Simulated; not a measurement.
# Er in [Xe] 4f12 6s2: an all-electron calculation

Wanted: eigenvalues, radial structure and energy terms of neutral erbium.

The numbers are computed with a radial shooting solver on a logarithmic mesh, Libxc functionals (scalar-relativistic Kohn-Sham, PBE, spin-polarised, spherical densities, point nucleus; open shells are filled with parallel spins first), except any that are marked as measured or tabulated.

## 1. The atom as given

| Property | Result |
| --- | --- |
| element | erbium (Z = 68) |
| charge | 0 |
| electrons | 68 |
| configuration | [Xe] 4f12 6s2 |

The outer shells:

Er
```
[Xe] core
4f [↑↓][↑↓][↑↓][↑↓][↑↓][↑ ][↑ ]
6s [↑↓]
```

## 2. Self-consistent calculation

Input:

```text
Z 68
configuration [Xe] 4f12 6s2
relativity scalar-relativistic
functional pbe,pbe
spin polarised
nucleus point
c 137.035999084
```

Started as:

```bash
python run_ks.py task.json out
```

This one command runs every case of the session in turn.

What does the calculation give?

As calculated:

```
                        quantity                     value
                    total energy       -13086.3964 hartree
exchange-correlation share of it                    2.12 %
                            −T/E                    1.0843
          highest occupied level        4f down, -2.343 eV
    most extended occupied level  6s down, <r> = 4.03 bohr
 radius at density 0.001 e/bohr³                 5.10 bohr
    maxima of the radial density                         4
         ionisation energy, NIST           6.108 (exp.) eV
```

**Reading.** 6 principal shells are occupied and 4 maxima appear in the radial density; where shells overlap, one shows as a shoulder or not at all. Relativity lifts −T/E to 1.084. Minus the highest eigenvalue, 2.343 eV, is 38 % of the tabulated ionisation energy (6.108 eV); the potential of a semilocal functional falls off too fast, so its top eigenvalue is too shallow. Open shells are spherical and high-spin; term and fine-structure splittings are not resolved. Spin-orbit splitting is averaged out at the scalar-relativistic level.

**Sources of the measured values.**

From NIST: ionisation energy of Er 6.1077 ± 0.001 eV.

Time and hardware: the run behind this took 0.54 s of wall time on one thread of Arm Neoverse V2. The host was shared with other jobs.
